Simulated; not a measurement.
Program: an electronic-structure code.

Input file:

```yaml
accuracy: low
crystal:
  lattice:
    - [5.94596, 0.0, 0.0]
    - [0.0, 7.419255, 0.0]
    - [-0.455589, 0.0, 10.226133]
  atoms:
    - { symbol: K, position: [0.66797237, 0.17460004, 0.75969707] }
    - { symbol: K, position: [0.2980076, 0.51321171, 0.21462029] }
    - { symbol: K, position: [0.33994436, 1.00473269, 0.1650766] }
    - { symbol: Sm, position: [0.22232078, 0.73379592, 0.62311316], spin: 5.0 }
    - { symbol: Sm, position: [0.81830033, 0.31993911, 0.3932224], spin: 5.0 }
    - { symbol: P, position: [0.23903133, 0.23641391, 0.56655508] }
    - { symbol: P, position: [0.69867177, 0.82994578, 0.43615736] }
    - { symbol: C, position: [0.17675993, 0.67362252, 0.88922284] }
    - { symbol: C, position: [0.77887311, 0.23995412, 0.12174341] }
    - { symbol: O, position: [0.76029832, 0.19890211, 0.99968927] }
    - { symbol: O, position: [0.01616628, 0.77165834, 0.8290769] }
    - { symbol: O, position: [0.29716448, 0.57586338, 0.81230129] }
    - { symbol: O, position: [0.29331899, 0.07969906, 0.6623666] }
    - { symbol: O, position: [-0.01439614, 0.30450929, 0.60990473] }
    - { symbol: O, position: [0.91337025, 0.84977022, 0.52653949] }
    - { symbol: O, position: [0.44162148, 0.36464403, 0.56677023] }
    - { symbol: O, position: [0.54113976, 0.80755973, 0.55133226] }
    - { symbol: O, position: [0.1726972, 0.21887677, 0.42157733] }
    - { symbol: O, position: [0.70108902, 0.67814676, 0.3318359] }
    - { symbol: O, position: [0.64800245, 1.00082993, 0.35226764] }
    - { symbol: O, position: [0.59756305, 0.33110274, 0.18245122] }
    - { symbol: O, position: [1.00469647, 0.2704878, 0.16397528] }
    - { symbol: O, position: [0.25193467, 0.704908, 0.01128011] }
magnetization:
  spin_polarized: true
total_charge: -1
basis:
  ecutwfc: 420.0
kpoints:
  mp_grid: { grid: [2, 1, 1] }
hamiltonian:
  xc: pbe
scf:
  occupations: { method: fermi_dirac, width: 0.05 }
  lower_state_search: "off"
  max_iter: 56
md:
  timestep: 1
  n_steps: 25
  ensemble: nvt_langevin
  temperature: 2400.0
  initial_velocities: maxwell_boltzmann
  seed: 101127
  temperature_schedule: [{ n_steps: 500, end_temperature: 100.0 }]
```

Command:

```bash
$ dft run input.yaml --threads 2 --pin off --max-ram 5120MiB --backend cpu --events-out ev --progress --plain --runs-dir out
```

Q: What does the program answer?

A: The program refused the input.

```
Error: invalid value for `md.temperature_schedule`: takes 500 steps (the sum of its n_steps), more than the run's md.n_steps: 25 — raise that, or shorten the schedule
```

The PBE dynamics run behind this (23 atoms in its input) lasted 0.24 s of wall time on 2 threads of AMD EPYC 9R14 (Zen 4), with a peak memory of 0.12 GiB. The host was shared, so the time is rough. The program was a development build.
